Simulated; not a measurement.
# Zr2O: a stacking-fault curve

The task, for Zr2O: slide the crystal rigidly across a (1 0 0) plane.

Program: an electronic-structure code. Level of theory: DFT PBE, scalar-relativistic, plane waves, PAW. These are calculated values, not measurements.

3 further runs of the same task are left out: 1 that didn't finish, 2 set aside as unsound or not needed. Runs told in other sessions of the task aren't counted.

## (1) Starting point

The structure is cubic, space group Pn-3m (No. 224). The conventional cell has a = 4.852 Å, b = 4.852 Å, c = 4.852 Å, α = 90.00°, β = 90.00°, γ = 90.00°. Zr (site symmetry -3m) has 2 O at 2.10 Å in its first shell of neighbours. Around O (site symmetry -43m) lie 4 Zr at 2.10 Å.

As a file:

```cif
data_structure
_symmetry_space_group_name_H-M 'P 1'
_symmetry_Int_Tables_number 1
_cell_length_a 4.8524
_cell_length_b 4.8524
_cell_length_c 9.7049
_cell_angle_alpha 90.000
_cell_angle_beta 90.000
_cell_angle_gamma 90.000
_cell_volume 228.51
loop_
_atom_site_label
_atom_site_type_symbol
_atom_site_fract_x
_atom_site_fract_y
_atom_site_fract_z
_atom_site_occupancy
Zr1 Zr 0.75000 0.25000 0.12500 1
Zr2 Zr 0.75000 0.25000 0.62500 1
Zr3 Zr 0.75000 0.75000 0.37500 1
Zr4 Zr 0.75000 0.75000 0.87500 1
Zr5 Zr 0.25000 0.75000 0.12500 1
Zr6 Zr 0.25000 0.75000 0.62500 1
Zr7 Zr 0.25000 0.25000 0.37500 1
Zr8 Zr 0.25000 0.25000 0.87500 1
O1 O 0.00000 0.00000 0.00000 1
O2 O 0.00000 0.00000 0.50000 1
O3 O 0.50000 0.50000 0.25000 1
O4 O 0.50000 0.50000 0.75000 1
```

It goes back to an entry of the Materials Project, which need not be the stable form.

It is built from the cell relaxed beforehand with the same method (19.04 Å³/atom).

## (2) Zero of energy

The cell is repeated 2 times, 12 atoms in all. The reference gives a free energy of -35749.6620 eV, pressure 0.00 GPa, largest force 0.000 eV/Å and gap on the mesh none (metal). It was computed beforehand with the settings of the runs below.

## (3) Next: a stacking-fault curve

The cut lies on the cell's a–b face, a (1 0 0) plane of area 23.55 Å², between layers 1.21 Å apart (O below, Zr above); the cell is 9.7 Å thick. Vector c is tilted by f times 1·a − 1·b (length 6.862 Å) with the atoms' Cartesian places fixed: one unrelaxed fault per cell.

## (4) f = 0.167

Input file input.yaml:

```yaml
crystal:
  lattice:
    - [0.0, -4.8524254661, 0.0]
    - [0.0, 0.0, -4.8524254661]
    - [9.7048509322, -0.8088993252, 0.8088993252]
  atoms:
    - { symbol: Zr, position: [0.73958125, 0.26041875, 0.0625] }
    - { symbol: Zr, position: [0.65623125, 0.34376875, 0.5625] }
    - { symbol: Zr, position: [0.69790625, 0.80209375, 0.3125] }
    - { symbol: Zr, position: [0.61455625, 0.88544375, 0.8125] }
    - { symbol: Zr, position: [0.23958125, 0.76041875, 0.0625] }
    - { symbol: Zr, position: [0.15623125, 0.84376875, 0.5625] }
    - { symbol: Zr, position: [0.19790625, 0.30209375, 0.3125] }
    - { symbol: Zr, position: [0.11455625, 0.38544375, 0.8125] }
    - { symbol: O, position: [0.84371875, 0.15628125, 0.9375] }
    - { symbol: O, position: [0.92706875, 0.07293125, 0.4375] }
    - { symbol: O, position: [0.46874375, 0.53125625, 0.1875] }
    - { symbol: O, position: [0.38539375, 0.61460625, 0.6875] }
basis:
  ecutwfc: 420
kpoints:
  mp_grid: { grid: [10, 10, 5] }
hamiltonian:
  xc: pbe
scf:
  occupations: { method: gaussian, width: 0.15 }
output:
  forces: true
  stress: true
  eigenvalues: true
```

On the command line:

```
dft run input.yaml --threads 2 --pin off --max-ram 5120MiB --backend cpu --events-out ev --progress --plain --runs-dir out
```

Log (excerpt; [...] marks lines left out):

```text
Warning: RAYON_NUM_THREADS=2 ignored (pool sized by the plan → 2); use --threads N
[...]
Pseudopotentials: kind: paw
Pseudopotential: Zr, paw, valence charge 12, recommended cutoff 420 eV (normal), Zr.paw
Pseudopotential: O, paw, valence charge 6, recommended cutoff 420 eV (normal), O.paw
Functional definition: PBE
[...]
Crystal: 12 atoms, lattice volume = 228.511 Å³
Basis set: ecut = 420 eV, 4439 PW (Γ), exchange–correlation on 72×72×144 points (8 copies of the dense FFT grid, shifted against one another)
Bands: 72, of which v1, the nominal top of the filled ones, is band 60 counted from 1 (59 counted from 0)
Symmetry: 2 space group operations
Space group: Cm (ITA 8), of the structure as read, at distance tolerance 6.1e-5 Å
k-points: 141 of 500 (time reversal used)
[...]
SCF iter   1: F=—  HF=-35738.216084 eV  |F-HF|=—  |Δ(HF+E_count)|=         —  Δρ=2.19e-2  dr2=7.01e0  ethr=1.77e-3  ⟨swp⟩=6.2  Hψ=41354  notcnv=0
[...]
SCF iter  11: F=-35737.662971 eV  HF=-35737.662971 eV  |F-HF|=5.33e-9  |Δ(HF+E_count)|=   8.19e-9  Δρ=1.49e-6  dr2=1.07e-8  ethr=8.33e-11  ⟨swp⟩=4.0  Hψ=29788  notcnv=0
[...]
SCF converged after 11 iterations
Free energy (F): -35737.662971 eV
[...]
E sigma→0 (E₀):  -35737.587206 eV
Entropy (-TS):   -0.151530 eV (-12.627 meV/atom)
Fermi energy:    12.520793 eV
[...]
--- Forces (eV/Å), atoms counted from 1 ---
  atom   1  Zr    50.42137902    14.98327274   -14.98327274
  atom   2  Zr     0.12877061     0.04751056    -0.04751056
  atom   3  Zr     0.02556146    -0.01269958     0.00800385
  atom   4  Zr    -1.86921439     0.71782419     1.49541826
  atom   5  Zr     1.15827041    -0.02981713     0.02981713
  atom   6  Zr     0.27501675     0.07676710    -0.07676710
  atom   7  Zr     0.02556146    -0.00800385     0.01269958
  atom   8  Zr    -1.86921439    -1.49541826    -0.71782419
[...]
--- Stress (GPa, compression-positive) ---
       47.315989      16.505727     -16.505727
       16.505728       6.731186      -4.151631
      -16.505728      -4.151631       6.731186
  P = ⅓ Tr σ = 20.2595 GPa (202.595 kbar)
--- Band table (eV; the first three rows and the last of 141) ---
[...]
```

Wall time 62 s (2 threads of INTEL XEON PLATINUM 8581C at 2.30GHz (Emerald Rapids), shared host); peak memory 1.6 GiB.

## (5) At f = 0.333

Input file input.yaml:

```yaml
crystal:
  lattice:
    - [0.0, -4.8524254661, 0.0]
    - [0.0, 0.0, -4.8524254661]
    - [9.7048509322, -1.6173134079, 1.6173134079]
  atoms:
    - { symbol: Zr, position: [0.72916875, 0.27083125, 0.0625] }
    - { symbol: Zr, position: [0.56251875, 0.43748125, 0.5625] }
    - { symbol: Zr, position: [0.64584375, 0.85415625, 0.3125] }
    - { symbol: Zr, position: [0.47919375, 1.02080625, 0.8125] }
    - { symbol: Zr, position: [0.22916875, 0.77083125, 0.0625] }
    - { symbol: Zr, position: [0.06251875, 0.93748125, 0.5625] }
    - { symbol: Zr, position: [0.14584375, 0.35415625, 0.3125] }
    - { symbol: Zr, position: [-0.02080625, 0.52080625, 0.8125] }
    - { symbol: O, position: [0.68753125, 0.31246875, 0.9375] }
    - { symbol: O, position: [0.85418125, 0.14581875, 0.4375] }
    - { symbol: O, position: [0.43750625, 0.56249375, 0.1875] }
    - { symbol: O, position: [0.27085625, 0.72914375, 0.6875] }
basis:
  ecutwfc: 420
kpoints:
  mp_grid: { grid: [10, 10, 5] }
hamiltonian:
  xc: pbe
scf:
  occupations: { method: gaussian, width: 0.15 }
output:
  forces: true
  stress: true
  eigenvalues: true
```

On the command line:

```
dft run input.yaml --threads 2 --pin off --max-ram 5120MiB --backend cpu --events-out ev --progress --plain --runs-dir out
```

Log (excerpt; [...] marks lines left out):

```text
[...]
SCF converged after 11 iterations
Free energy (F): -35738.198585 eV
[...]
E sigma→0 (E₀):  -35738.128147 eV
Entropy (-TS):   -0.140876 eV (-11.740 meV/atom)
Fermi energy:    12.577419 eV
[...]
--- Forces (eV/Å), atoms counted from 1 ---
  atom   1  Zr    49.12483668   -17.22992899    17.22992899
  atom   2  Zr     0.21073101     0.00507678    -0.00507678
  atom   3  Zr     0.18356659    -0.08910686     0.05307970
  atom   4  Zr    -2.11953164     1.59086904     0.91640305
  atom   5  Zr     1.07737633     0.26715385    -0.26715385
  atom   6  Zr     0.27183909    -0.00487262     0.00487262
  atom   7  Zr     0.18356659    -0.05307970     0.08910686
  atom   8  Zr    -2.11953164    -0.91640305    -1.59086904
[...]
--- Stress (GPa, compression-positive) ---
       45.245739     -14.545090      14.545090
      -14.545090       6.519725      -3.216345
       14.545090      -3.216345       6.519725
  P = ⅓ Tr σ = 19.4284 GPa (194.284 kbar)
--- Band table (eV; the first three rows and the last of 141) ---
[...]
```

It took 59 s on 2 threads of INTEL XEON PLATINUM 8581C at 2.30GHz (Emerald Rapids), shared host; peak memory 1.7 GiB.

## (6) Point f = 0.500

Input file input.yaml:

```yaml
crystal:
  lattice:
    - [0.0, -4.8524254661, 0.0]
    - [0.0, 0.0, -4.8524254661]
    - [9.7048509322, -2.426212733, 2.426212733]
  atoms:
    - { symbol: Zr, position: [0.71875, 0.28125, 0.0625] }
    - { symbol: Zr, position: [0.46875, 0.53125, 0.5625] }
    - { symbol: Zr, position: [0.59375, 0.90625, 0.3125] }
    - { symbol: Zr, position: [0.34375, 1.15625, 0.8125] }
    - { symbol: Zr, position: [0.21875, 0.78125, 0.0625] }
    - { symbol: Zr, position: [-0.03125, 1.03125, 0.5625] }
    - { symbol: Zr, position: [0.09375, 0.40625, 0.3125] }
    - { symbol: Zr, position: [-0.15625, 0.65625, 0.8125] }
    - { symbol: O, position: [0.53125, 0.46875, 0.9375] }
    - { symbol: O, position: [0.78125, 0.21875, 0.4375] }
    - { symbol: O, position: [0.40625, 0.59375, 0.1875] }
    - { symbol: O, position: [0.15625, 0.84375, 0.6875] }
basis:
  ecutwfc: 420
kpoints:
  mp_grid: { grid: [10, 10, 5] }
hamiltonian:
  xc: pbe
scf:
  occupations: { method: gaussian, width: 0.15 }
output:
  forces: true
  stress: true
  eigenvalues: true
```

On the command line:

```
dft run input.yaml --threads 2 --pin off --max-ram 5120MiB --backend cpu --events-out ev --progress --plain --runs-dir out
```

Log (excerpt; [...] marks lines left out):

```text
[...]
SCF converged after 10 iterations
Free energy (F): -35749.577450 eV
[...]
E sigma→0 (E₀):  -35749.494586 eV
Entropy (-TS):   -0.165728 eV (-13.811 meV/atom)
Fermi energy:    12.567156 eV
[...]
--- Forces (eV/Å), atoms counted from 1 ---
  atom   1  Zr     0.00022520    -0.02237262     0.02237262
  atom   2  Zr     0.00000000     0.00000000     0.00000000
  atom   3  Zr     0.02134362    -0.03045896    -0.03040652
  atom   4  Zr    -0.02134362     0.03045896     0.03040652
  atom   5  Zr    -0.00022520     0.02237262    -0.02237262
  atom   6  Zr     0.00000000     0.00000000     0.00000000
  atom   7  Zr     0.02134362     0.03040652     0.03045896
  atom   8  Zr    -0.02134362    -0.03040652    -0.03045896
[...]
--- Stress (GPa, compression-positive) ---
        0.942568      -0.000893       0.000893
       -0.000893      -0.466655      -0.026466
        0.000893      -0.026466      -0.466655
  P = ⅓ Tr σ = 0.0031 GPa (0.031 kbar)
--- Band table (eV; the first three rows and the last of 141) ---
[...]
```

It took 38 s on 2 threads of INTEL XEON PLATINUM 8581C at 2.30GHz (Emerald Rapids), shared host; peak memory 1.7 GiB.

## (7) At f = 0.083

Input file input.yaml:

```yaml
crystal:
  lattice:
    - [0.0, -4.8524254661, 0.0]
    - [0.0, 0.0, -4.8524254661]
    - [9.7048509322, -0.4042070413, 0.4042070413]
  atoms:
    - { symbol: Zr, position: [0.74479375, 0.25520625, 0.0625] }
    - { symbol: Zr, position: [0.70314375, 0.29685625, 0.5625] }
    - { symbol: Zr, position: [0.72396875, 0.77603125, 0.3125] }
    - { symbol: Zr, position: [0.68231875, 0.81768125, 0.8125] }
    - { symbol: Zr, position: [0.24479375, 0.75520625, 0.0625] }
    - { symbol: Zr, position: [0.20314375, 0.79685625, 0.5625] }
    - { symbol: Zr, position: [0.22396875, 0.27603125, 0.3125] }
    - { symbol: Zr, position: [0.18231875, 0.31768125, 0.8125] }
    - { symbol: O, position: [0.92190625, 0.07809375, 0.9375] }
    - { symbol: O, position: [0.96355625, 0.03644375, 0.4375] }
    - { symbol: O, position: [0.48438125, 0.51561875, 0.1875] }
    - { symbol: O, position: [0.44273125, 0.55726875, 0.6875] }
basis:
  ecutwfc: 420
kpoints:
  mp_grid: { grid: [10, 10, 5] }
hamiltonian:
  xc: pbe
scf:
  occupations: { method: gaussian, width: 0.15 }
output:
  forces: true
  stress: true
  eigenvalues: true
```

On the command line:

```
dft run input.yaml --threads 2 --pin off --max-ram 5120MiB --backend cpu --events-out ev --progress --plain --runs-dir out
```

Log (excerpt; [...] marks lines left out):

```text
Warning: RAYON_NUM_THREADS=2 ignored (pool sized by the plan → 2); use --threads N
[...]
[... 4 set-up lines as earlier in the session ...]
[...]
Crystal: 12 atoms, lattice volume = 228.511 Å³
Basis set: ecut = 420 eV, 4465 PW (Γ), exchange–correlation on 72×72×144 points (8 copies of the dense FFT grid, shifted against one another)
Bands: 72, of which v1, the nominal top of the filled ones, is band 60 counted from 1 (59 counted from 0)
[... 2 set-up lines as earlier in the session ...]
k-points: 141 of 500 (time reversal used)
[...]
SCF converged after 9 iterations
Free energy (F): -35747.502332 eV
[...]
E sigma→0 (E₀):  -35747.408323 eV
Entropy (-TS):   -0.188017 eV (-15.668 meV/atom)
Fermi energy:    12.570792 eV
[...]
--- Forces (eV/Å), atoms counted from 1 ---
  atom   1  Zr     8.42090179     5.03950024    -5.03950024
  atom   2  Zr     0.07470626     0.01100999    -0.01100999
  atom   3  Zr     0.03104219    -0.05028627     0.03313033
  atom   4  Zr    -0.65172056     0.17262938     0.65552194
  atom   5  Zr     0.18783702     0.30140057    -0.30140057
  atom   6  Zr     0.04793163     0.02787836    -0.02787836
  atom   7  Zr     0.03104219    -0.03313033     0.05028627
  atom   8  Zr    -0.65172056    -0.65552194    -0.17262938
[...]
--- Stress (GPa, compression-positive) ---
        8.851279       6.955376      -6.955376
        6.955376       3.358156      -2.582432
       -6.955376      -2.582432       3.358156
  P = ⅓ Tr σ = 5.1892 GPa (51.892 kbar)
--- Band table (eV; the first three rows and the last of 141) ---
[...]
```

Run time: 51 s. Hardware: 2 threads of INTEL XEON PLATINUM 8581C at 2.30GHz (Emerald Rapids), shared host; peak memory 1.6 GiB.

(Part 1 of 2 ends here.)
